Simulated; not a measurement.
**SeF+ (singlet): PBE, BLYP, r2SCAN, B97M-V, PBE0, B3LYP, wB97M-V, B2PLYP over vertical gaps between states, def2-QZVPP**

How well do these functionals follow the top wave-function level for SeF+ (singlet) over vertical gaps between states?

Computed with an electronic-structure code, Gaussian basis. Level: def2-QZVPP, all electrons in the functionals, frozen cores in the correlation of double hybrids and RPA.

To be run: PBE, BLYP, r2SCAN, B97M-V, PBE0, B3LYP, wB97M-V, B2PLYP, at charge 1, singlet; charge 1, triplet.

4 further runs of the same task are left out: 4 set aside as unsound or not needed.

## 1. What is computed

The geometry is a PBE0/def2-TZVP stationary point (not a proven minimum). No spin-orbit coupling is included. The filled d shell of Se may be among the frozen orbitals whatever the setting's name suggests; the logs give the count.

2 atoms, charge 1, spin multiplicity 1.

Atoms are counted from 1 here; the program's logs count them from 0.

Bond lengths: F1–Se2 1.656 Å.

No dispersion term is added; B97M-V, wB97M-V hold VV10 nonlocal correlation. B3LYP takes the VWN-RPA correlation.

The geometry shown and the zero of energy belong to the point charge 1, singlet. The yardstick, RCCSD(T), and other wave-function levels (R restricted, U unrestricted, valence and pair active spaces) come from earlier runs.

## 2. PBE, charge 1, singlet

in.yaml

```yaml
crystal:
  periodic: [false, false, false]
  atoms:
    - {symbol: F, position_ang: [0.000000, 0.000000, 0.000000]}
    - {symbol: Se, position_ang: [0.000000, 0.000000, 1.655900]}
basis:
  gaussian: {orbitals: "def2-QZVPP.json"}
total_charge: 1
magnetization: {spin_polarized: true, initial_magnetization: 0}
hamiltonian: {xc: {name: PBE}}
output: {orbitals: {seedname: orbitals}}
```

Command:

```
$ dft run in.yaml --threads 1 --pin off --events-out ev --progress --plain --max-ram 2393MiB
```

The log of the run:

```text
Functional definition: PBE
  name "PBE"
  cite "Perdew, Burke & Ernzerhof, Phys. Rev. Lett. 77, 3865 (1996) doi:10.1103/PhysRevLett.77.3865"
  parent pbe
  parameter kappa = 0.804
  parameter beta = 0.06672455060314922
  exchange = pbe_x(kappa = kappa, mu = beta*pi^2/3)
  correlation = pbe_c(beta = beta)
683 factors; their error is unknown
mean field evaluation 1: about -68028.4920 eV, gradient 7.4e1 eV
mean field evaluation 2: about -67846.2922 eV, gradient 1.9e2 eV
mean field evaluation 4: about -68043.5436 eV, gradient 1.9e1 eV
mean field evaluation 8: about -68044.4208 eV, gradient 6.6e0 eV
mean field evaluation 16: about -68044.5507 eV, gradient 1.8e-3 eV
mean field evaluation 32: about -68044.5499 eV, gradient 7.3e-1 eV
mean field evaluation 64: about -68045.3951 eV, gradient 6.3e0 eV
mean field -68045.66113527 eV, -2500.6319237154 hartree, gradient 5.6e-6 eV, S^2 1.004935; 6 other end points of the search recorded, 0 dependent functions left out
reference -68045.66116522 eV, -2500.6319248160 hartree; 21, 21 occupied and 125, 125 virtual orbitals, 683 factors
Total energy: -68045.66116522 eV, -2500.6319248160 hartree
```

It took 13 s on 1 thread of Arm Neoverse V2, shared host.

From the report: ⟨S²⟩ of the determinant 1.005 (pure singlet: 0.00). The determinant is far from a pure spin state, so its energy mixes those of several spin states (harmless only where they are near-degenerate, as at dissociation).

## 3. PBE, charge 1, triplet

in.yaml, as its differences from that of step 2:

```diff
@@ -8,3 +8,3 @@
 total_charge: 1
-magnetization: {spin_polarized: true, initial_magnetization: 0}
+magnetization: {spin_polarized: true, initial_magnetization: 2}
 hamiltonian: {xc: {name: PBE}}
```

The command is unchanged.

The log of the run:

```text
Functional definition: PBE
  name "PBE"
  cite "Perdew, Burke & Ernzerhof, Phys. Rev. Lett. 77, 3865 (1996) doi:10.1103/PhysRevLett.77.3865"
  parent pbe
  parameter kappa = 0.804
  parameter beta = 0.06672455060314922
  exchange = pbe_x(kappa = kappa, mu = beta*pi^2/3)
  correlation = pbe_c(beta = beta)
683 factors; their error is unknown
mean field evaluation 1: about -68030.3929 eV, gradient 7.4e1 eV
mean field evaluation 2: about -67845.1881 eV, gradient 2.0e2 eV
mean field evaluation 4: about -68045.5937 eV, gradient 1.3e1 eV
mean field evaluation 8: about -68046.0176 eV, gradient 3.8e-2 eV
mean field evaluation 16: about -68046.0132 eV, gradient 3.1e-5 eV
mean field -68046.01321376 eV, -2500.6448623614 hartree, gradient 3.1e-5 eV, S^2 2.002565; 0 other end points of the search recorded, 0 dependent functions left out
reference -68046.01324568 eV, -2500.6448635344 hartree; 22, 20 occupied and 124, 126 virtual orbitals, 683 factors
Total energy: -68046.01324568 eV, -2500.6448635344 hartree
```

Run time: 2.3 s. Hardware: 1 thread of Arm Neoverse V2, shared host.

From the report: ⟨S²⟩ of the determinant 2.003 (pure triplet: 2.00).

From charge 1, singlet: -0.352 eV.

## 4. BLYP, charge 1, singlet

in.yaml, as its differences from that of step 3:

```diff
@@ -8,4 +8,3 @@
 total_charge: 1
-magnetization: {spin_polarized: true, initial_magnetization: 2}
-hamiltonian: {xc: {name: PBE}}
-output: {orbitals: {seedname: orbitals}}
+magnetization: {spin_polarized: true, initial_magnetization: 0}
+hamiltonian: {xc: {name: BLYP}}
```

Same command.

The log of the run, cut to the lines that bear on the results:

```text
Functional definition: BLYP
  name "BLYP"
  cite "Becke, Phys. Rev. A 38, 3098 (1988) doi:10.1103/PhysRevA.38.3098"
  cite "Lee, Yang & Parr, Phys. Rev. B 37, 785 (1988) doi:10.1103/PhysRevB.37.785"
[...]
683 factors; their error is unknown
[...]
mean field -68059.12428288 eV, -2501.1266852645 hartree, gradient 1.0e-5 eV, S^2 1.003783; 6 other end points of the search recorded, 0 dependent functions left out
reference -68059.12451477 eV, -2501.1266937864 hartree; 21, 21 occupied and 125, 125 virtual orbitals, 683 factors
Total energy: -68059.12451477 eV, -2501.1266937864 hartree
```

It took 14 s on 1 thread of Arm Neoverse V2, shared host; peak memory 0.26 GiB.

From the report: ⟨S²⟩ of the determinant 1.004 (pure singlet: 0.00). The determinant is far from a pure spin state, so its energy mixes those of several spin states (harmless only where they are near-degenerate, as at dissociation).

## 5. BLYP, charge 1, triplet

in.yaml, as its differences from that of step 4:

```diff
@@ -8,3 +8,3 @@
 total_charge: 1
-magnetization: {spin_polarized: true, initial_magnetization: 0}
+magnetization: {spin_polarized: true, initial_magnetization: 2}
 hamiltonian: {xc: {name: BLYP}}
```

Launched as before.

The log of the run:

```text
Functional definition: BLYP
  name "BLYP"
  cite "Becke, Phys. Rev. A 38, 3098 (1988) doi:10.1103/PhysRevA.38.3098"
  cite "Lee, Yang & Parr, Phys. Rev. B 37, 785 (1988) doi:10.1103/PhysRevB.37.785"
  parameter beta = 0.0042
  parameter a = 0.04918
  parameter b = 0.132
  parameter c = 0.2533
  parameter d = 0.349
  exchange = b88_x(beta = beta)
  correlation = lyp_c(a = a, b = b, c = c, d = d)
683 factors; their error is unknown
mean field evaluation 1: about -68043.0571 eV, gradient 7.6e1 eV
mean field evaluation 2: about -67852.2984 eV, gradient 2.0e2 eV
mean field evaluation 4: about -68058.8888 eV, gradient 1.4e1 eV
mean field evaluation 8: about -68059.4219 eV, gradient 4.6e-2 eV
mean field evaluation 16: about -68059.4178 eV, gradient 3.9e-5 eV
mean field -68059.41776757 eV, -2501.1374706280 hartree, gradient 3.9e-5 eV, S^2 2.002034; 0 other end points of the search recorded, 0 dependent functions left out
reference -68059.41800028 eV, -2501.1374791798 hartree; 22, 20 occupied and 124, 126 virtual orbitals, 683 factors
Total energy: -68059.41800028 eV, -2501.1374791798 hartree
```

Run time: 2.2 s. Hardware: 1 thread of Arm Neoverse V2, shared host.

From the report: ⟨S²⟩ of the determinant 2.002 (pure triplet: 2.00).

From charge 1, singlet: -0.293 eV.

## 6. r2SCAN, charge 1, singlet

in.yaml, as its differences from that of step 5:

```diff
@@ -8,3 +8,3 @@
 total_charge: 1
-magnetization: {spin_polarized: true, initial_magnetization: 2}
-hamiltonian: {xc: {name: BLYP}}
+magnetization: {spin_polarized: true, initial_magnetization: 0}
+hamiltonian: {xc: {name: r2SCAN}}
```

Launched as before.

The log of the run, cut to the lines that bear on the results:

```text
Functional definition: r2SCAN
  name "r2SCAN"
  cite "Furness, Kaplan, Ning, Perdew & Sun, J. Phys. Chem. Lett. 11, 8208 (2020) doi:10.1021/acs.jpclett.0c02405"
  cite "Furness, Kaplan, Ning, Perdew & Sun, J. Phys. Chem. Lett. 11, 9248 (2020) doi:10.1021/acs.jpclett.0c03077"
  parent r2scan
[...]
683 factors; their error is unknown
[...]
mean field -68056.29533377 eV, -2501.0227233021 hartree, gradient 1.4e-5 eV, S^2 1.011088; 4 other end points of the search recorded, 0 dependent functions left out
reference -68056.29534431 eV, -2501.0227236896 hartree; 21, 21 occupied and 125, 125 virtual orbitals, 683 factors
Total energy: -68056.29534431 eV, -2501.0227236896 hartree
```

Run time: 21 s. Hardware: 1 thread of Arm Neoverse V2, shared host; peak memory 0.25 GiB.

From the report: ⟨S²⟩ of the determinant 1.011 (pure singlet: 0.00). The determinant is far from a pure spin state, so its energy mixes those of several spin states (harmless only where they are near-degenerate, as at dissociation).

## 7. r2SCAN, charge 1, triplet

in.yaml, as its differences from that of step 6:

```diff
@@ -8,3 +8,3 @@
 total_charge: 1
-magnetization: {spin_polarized: true, initial_magnetization: 0}
+magnetization: {spin_polarized: true, initial_magnetization: 2}
 hamiltonian: {xc: {name: r2SCAN}}
```

Same command.

The log of the run:

```text
Functional definition: r2SCAN
  name "r2SCAN"
  cite "Furness, Kaplan, Ning, Perdew & Sun, J. Phys. Chem. Lett. 11, 8208 (2020) doi:10.1021/acs.jpclett.0c02405"
  cite "Furness, Kaplan, Ning, Perdew & Sun, J. Phys. Chem. Lett. 11, 9248 (2020) doi:10.1021/acs.jpclett.0c03077"
  parent r2scan
  parameter k0 = 0.174
  parameter k1 = 0.065
  parameter a1 = 4.9479
  exchange = r2scan_x(k0 = k0, k1 = k1, a1 = a1)
  correlation = r2scan_c
683 factors; their error is unknown
mean field evaluation 1: about -68042.8668 eV, gradient 6.9e1 eV
mean field evaluation 2: about -67891.2316 eV, gradient 1.8e2 eV
mean field evaluation 4: about -68056.4802 eV, gradient 1.0e1 eV
mean field evaluation 8: about -68056.6697 eV, gradient 2.0e-1 eV
mean field evaluation 16: about -68056.6649 eV, gradient 1.1e-4 eV
mean field -68056.66494691 eV, -2501.0363063346 hartree, gradient 2.4e-5 eV, S^2 2.006501; 0 other end points of the search recorded, 0 dependent functions left out
reference -68056.66495767 eV, -2501.0363067300 hartree; 22, 20 occupied and 124, 126 virtual orbitals, 683 factors
Total energy: -68056.66495767 eV, -2501.0363067300 hartree
```

Run time: 5.5 s. Hardware: 1 thread of Arm Neoverse V2, shared host.

From the report: ⟨S²⟩ of the determinant 2.007 (pure triplet: 2.00).

From charge 1, singlet: -0.370 eV.

## 8. B97M-V, charge 1, singlet

in.yaml, as its differences from that of step 7:

```diff
@@ -8,3 +8,3 @@
 total_charge: 1
-magnetization: {spin_polarized: true, initial_magnetization: 2}
-hamiltonian: {xc: {name: r2SCAN}}
+magnetization: {spin_polarized: true, initial_magnetization: 0}
+hamiltonian: {xc: {name: B97M-V}}
```

The command is unchanged.

The log of the run, cut to the lines that bear on the results:

```text
Functional definition: B97M-V
  name "B97M-V"
  cite "Mardirossian & Head-Gordon, J. Chem. Phys. 142, 074111 (2015) doi:10.1063/1.4907719"
  cite "Becke, J. Chem. Phys. 107, 8554 (1997) doi:10.1063/1.475007"
  cite "Vydrov & Van Voorhis, J. Chem. Phys. 133, 244103 (2010) doi:10.1063/1.3521275"
  # Of w^i u^j: cxij and so on, Table III.
[...]
  gx(w, u) = cx00 + cx01*u + cx02*u^2 + (cx10 + cx11*u)*w
  gss(w, u) = css00 + css02*u^2 + css10*w + (css32*w^3 + css42*w^4)*u^2
  gos(w, u) = cos00 + cos01*u + cos03*u^3 + cos10*w + cos32*w^3*u^2
[...]
      + integral(e_c_pw_mod_opposite_spin*gos(b97_w_opposite, b97_u_opposite)) + vv10(b, c)
683 factors; their error is unknown
[...]
mean field -68044.75202608 eV, -2500.5985145690 hartree, gradient 2.1e-5 eV, S^2 1.008341; 4 other end points of the search recorded, 0 dependent functions left out
reference -68044.75206791 eV, -2500.5985161061 hartree; 21, 21 occupied and 125, 125 virtual orbitals, 683 factors
Total energy: -68044.75206791 eV, -2500.5985161061 hartree
```

Run time: 31 s. Hardware: 1 thread of Arm Neoverse V2, shared host; peak memory 0.31 GiB.

From the report: ⟨S²⟩ of the determinant 1.008 (pure singlet: 0.00). The determinant is far from a pure spin state, so its energy mixes those of several spin states (harmless only where they are near-degenerate, as at dissociation).

## 9. B97M-V, charge 1, triplet

in.yaml, as its differences from that of step 8:

```diff
@@ -8,3 +8,3 @@
 total_charge: 1
-magnetization: {spin_polarized: true, initial_magnetization: 0}
+magnetization: {spin_polarized: true, initial_magnetization: 2}
 hamiltonian: {xc: {name: B97M-V}}
```

The command is unchanged.

The log of the run, cut to the lines that bear on the results:

```text
Functional definition: B97M-V
  name "B97M-V"
  cite "Mardirossian & Head-Gordon, J. Chem. Phys. 142, 074111 (2015) doi:10.1063/1.4907719"
  cite "Becke, J. Chem. Phys. 107, 8554 (1997) doi:10.1063/1.475007"
  cite "Vydrov & Van Voorhis, J. Chem. Phys. 133, 244103 (2010) doi:10.1063/1.3521275"
  # Of w^i u^j: cxij and so on, Table III.
[...]
  gx(w, u) = cx00 + cx01*u + cx02*u^2 + (cx10 + cx11*u)*w
  gss(w, u) = css00 + css02*u^2 + css10*w + (css32*w^3 + css42*w^4)*u^2
  gos(w, u) = cos00 + cos01*u + cos03*u^3 + cos10*w + cos32*w^3*u^2
[...]
      + integral(e_c_pw_mod_opposite_spin*gos(b97_w_opposite, b97_u_opposite)) + vv10(b, c)
683 factors; their error is unknown
[...]
mean field -68045.13338596 eV, -2500.6125292862 hartree, gradient 2.1e-5 eV, S^2 2.005006; 0 other end points of the search recorded, 0 dependent functions left out
reference -68045.13342979 eV, -2500.6125308967 hartree; 22, 20 occupied and 124, 126 virtual orbitals, 683 factors
Total energy: -68045.13342979 eV, -2500.6125308967 hartree
```

Run time: 7.5 s. Hardware: 1 thread of Arm Neoverse V2, shared host.

From the report: ⟨S²⟩ of the determinant 2.005 (pure triplet: 2.00).

From charge 1, singlet: -0.381 eV.

## 10. PBE0, charge 1, singlet

in.yaml, as its differences from that of step 9:

```diff
@@ -8,3 +8,4 @@
 total_charge: 1
-magnetization: {spin_polarized: true, initial_magnetization: 2}
-hamiltonian: {xc: {name: B97M-V}}
+magnetization: {spin_polarized: true, initial_magnetization: 0}
+hamiltonian: {xc: {name: PBE0}}
+output: {orbitals: {seedname: orbitals}}
```

The command is unchanged.

The log of the run:

```text
Functional definition: PBE0
  name "PBE0"
  cite "Adamo & Barone, J. Chem. Phys. 110, 6158 (1999) doi:10.1063/1.478522"
  cite "Perdew, Burke & Ernzerhof, Phys. Rev. Lett. 77, 3865 (1996) doi:10.1103/PhysRevLett.77.3865"
  parent pbe
  parameter a = 0.25
  parameter kappa = 0.804
  parameter beta = 0.06672455060314922
  exchange = (1 - a)*pbe_x(kappa = kappa, mu = beta*pi^2/3) + a*exact_x
  correlation = pbe_c(beta = beta)
745 factors; their error is unknown
mean field evaluation 1: about -68033.6203 eV, gradient 6.5e1 eV
mean field evaluation 2: about -67919.2550 eV, gradient 1.6e2 eV
mean field evaluation 4: about -68045.8378 eV, gradient 8.9e0 eV
mean field evaluation 8: about -68046.1732 eV, gradient 1.5e-1 eV
mean field evaluation 16: about -68046.3753 eV, gradient 1.4e0 eV
mean field evaluation 32: about -68046.1732 eV, gradient 2.0e-5 eV
mean field -68047.38603165 eV, -2500.6953124883 hartree, gradient 2.7e-5 eV, S^2 1.008622; 4 other end points of the search recorded, 0 dependent functions left out
reference -68047.38605414 eV, -2500.6953133146 hartree; 21, 21 occupied and 125, 125 virtual orbitals, 745 factors
Total energy: -68047.38605414 eV, -2500.6953133146 hartree
```

Wall time 12 s (1 thread of Arm Neoverse V2, shared host); peak memory 0.3 GiB.

From the report: ⟨S²⟩ of the determinant 1.009 (pure singlet: 0.00). The determinant is far from a pure spin state, so its energy mixes those of several spin states (harmless only where they are near-degenerate, as at dissociation).

## 11. PBE0, charge 1, triplet

in.yaml, as its differences from that of step 10:

```diff
@@ -8,3 +8,3 @@
 total_charge: 1
-magnetization: {spin_polarized: true, initial_magnetization: 0}
+magnetization: {spin_polarized: true, initial_magnetization: 2}
 hamiltonian: {xc: {name: PBE0}}
```

Launched as before.

The log of the run:

```text
Functional definition: PBE0
  name "PBE0"
  cite "Adamo & Barone, J. Chem. Phys. 110, 6158 (1999) doi:10.1063/1.478522"
  cite "Perdew, Burke & Ernzerhof, Phys. Rev. Lett. 77, 3865 (1996) doi:10.1103/PhysRevLett.77.3865"
  parent pbe
  parameter a = 0.25
  parameter kappa = 0.804
  parameter beta = 0.06672455060314922
  exchange = (1 - a)*pbe_x(kappa = kappa, mu = beta*pi^2/3) + a*exact_x
  correlation = pbe_c(beta = beta)
745 factors; their error is unknown
mean field evaluation 1: about -68035.5681 eV, gradient 6.4e1 eV
mean field evaluation 2: about -67928.7052 eV, gradient 1.6e2 eV
mean field evaluation 4: about -68047.5173 eV, gradient 6.7e0 eV
mean field evaluation 8: about -68047.7682 eV, gradient 1.7e-1 eV
mean field evaluation 16: about -68047.7683 eV, gradient 2.8e-5 eV
mean field -68047.76829007 eV, -2500.7093602261 hartree, gradient 2.8e-5 eV, S^2 2.004758; 0 other end points of the search recorded, 0 dependent functions left out
reference -68047.76831408 eV, -2500.7093611084 hartree; 22, 20 occupied and 124, 126 virtual orbitals, 745 factors
Total energy: -68047.76831408 eV, -2500.7093611084 hartree
```

Wall time 3.2 s (1 thread of Arm Neoverse V2, shared host); peak memory 0.27 GiB.

From the report: ⟨S²⟩ of the determinant 2.005 (pure triplet: 2.00).

From charge 1, singlet: -0.382 eV.

## 12. B3LYP, charge 1, singlet

in.yaml, as its differences from that of step 11:

```diff
@@ -8,4 +8,3 @@
 total_charge: 1
-magnetization: {spin_polarized: true, initial_magnetization: 2}
-hamiltonian: {xc: {name: PBE0}}
-output: {orbitals: {seedname: orbitals}}
+magnetization: {spin_polarized: true, initial_magnetization: 0}
+hamiltonian: {xc: {name: B3LYP}}
```

The command is unchanged.

The log of the run, cut to the lines that bear on the results:

```text
Functional definition: B3LYP
  name "B3LYP"
  cite "Stephens, Devlin, Chabalowski & Frisch, J. Phys. Chem. 98, 11623 (1994) doi:10.1021/j100096a001"
  cite "Becke, Phys. Rev. A 38, 3098 (1988) doi:10.1103/PhysRevA.38.3098"
  cite "Lee, Yang & Parr, Phys. Rev. B 37, 785 (1988) doi:10.1103/PhysRevB.37.785"
  cite "Vosko, Wilk & Nusair, Can. J. Phys. 58, 1200 (1980) doi:10.1139/p80-159"
[...]
738 factors; their error is unknown
[...]
mean field -68058.69989504 eV, -2501.1110892991 hartree, gradient 2.3e-5 eV, S^2 1.006055; 4 other end points of the search recorded, 0 dependent functions left out
reference -68058.70006739 eV, -2501.1110956327 hartree; 21, 21 occupied and 125, 125 virtual orbitals, 738 factors
Total energy: -68058.70006739 eV, -2501.1110956327 hartree
```

Wall time 15 s (1 thread of Arm Neoverse V2, shared host); peak memory 0.3 GiB.

From the report: ⟨S²⟩ of the determinant 1.006 (pure singlet: 0.00). The determinant is far from a pure spin state, so its energy mixes those of several spin states (harmless only where they are near-degenerate, as at dissociation).

## 13. B3LYP, charge 1, triplet

in.yaml, as its differences from that of step 12:

```diff
@@ -8,3 +8,3 @@
 total_charge: 1
-magnetization: {spin_polarized: true, initial_magnetization: 0}
+magnetization: {spin_polarized: true, initial_magnetization: 2}
 hamiltonian: {xc: {name: B3LYP}}
```

Same command.

The log of the run, cut to the lines that bear on the results:

```text
Functional definition: B3LYP
  name "B3LYP"
  cite "Stephens, Devlin, Chabalowski & Frisch, J. Phys. Chem. 98, 11623 (1994) doi:10.1021/j100096a001"
  cite "Becke, Phys. Rev. A 38, 3098 (1988) doi:10.1103/PhysRevA.38.3098"
  cite "Lee, Yang & Parr, Phys. Rev. B 37, 785 (1988) doi:10.1103/PhysRevB.37.785"
  cite "Vosko, Wilk & Nusair, Can. J. Phys. 58, 1200 (1980) doi:10.1139/p80-159"
[...]
738 factors; their error is unknown
[...]
mean field -68059.02224006 eV, -2501.1229352602 hartree, gradient 3.0e-5 eV, S^2 2.003469; 0 other end points of the search recorded, 0 dependent functions left out
reference -68059.02241325 eV, -2501.1229416245 hartree; 22, 20 occupied and 124, 126 virtual orbitals, 738 factors
Total energy: -68059.02241325 eV, -2501.1229416245 hartree
```

It took 3.3 s on 1 thread of Arm Neoverse V2, shared host; peak memory 0.27 GiB.

From the report: ⟨S²⟩ of the determinant 2.003 (pure triplet: 2.00).

From charge 1, singlet: -0.322 eV.

## 14. wB97M-V, charge 1, singlet

in.yaml, as its differences from that of step 13:

```diff
@@ -8,3 +8,4 @@
 total_charge: 1
-magnetization: {spin_polarized: true, initial_magnetization: 2}
-hamiltonian: {xc: {name: B3LYP}}
+magnetization: {spin_polarized: true, initial_magnetization: 0}
+hamiltonian: {xc: {name: wB97M-V}}
+output: {orbitals: {seedname: orbitals}}
```

Same command.

The log of the run, cut to the lines that bear on the results:

```text
Functional definition: wB97M-V
  name "wB97M-V"
  cite "Mardirossian & Head-Gordon, J. Chem. Phys. 144, 214110 (2016) doi:10.1063/1.4952647"
  cite "Becke, J. Chem. Phys. 107, 8554 (1997) doi:10.1063/1.475007"
  cite "Vydrov & Van Voorhis, J. Chem. Phys. 133, 244103 (2010) doi:10.1063/1.3521275"
  # Of w^i u^j: cxij and so on, Table III.
[...]
  gx(w, u) = 1 - cx + cx01*u + cx10*w
  gss(w, u) = css00 + css04*u^4 + css10*w + css20*w^2 + css43*w^4*u^3
  gos(w, u) = cos00 + cos10*w + (cos20 + cos21*u)*w^2 + (cos60 + cos61*u)*w^6
[...]
      + integral(e_c_pw_mod_opposite_spin*gos(b97_w_opposite, b97_u_opposite)) + vv10(b, c)
720 factors; their error is unknown
97 factors; integrals over basis functions are off by at most 9.7e-5 eV
[...]
mean field -68053.42589689 eV, -2500.9172734418 hartree, gradient 1.2e-5 eV, S^2 1.005714; 3 other end points of the search recorded, 0 dependent functions left out
reference -68053.42592834 eV, -2500.9172745975 hartree; 21, 21 occupied and 125, 125 virtual orbitals, 720 factors
Total energy: -68053.42592834 eV, -2500.9172745975 hartree
```

Run time: 24 s. Hardware: 1 thread of Arm Neoverse V2, shared host; peak memory 0.39 GiB.

From the report: ⟨S²⟩ of the determinant 1.006 (pure singlet: 0.00). The determinant is far from a pure spin state, so its energy mixes those of several spin states (harmless only where they are near-degenerate, as at dissociation).

[end of part 1 of 2]
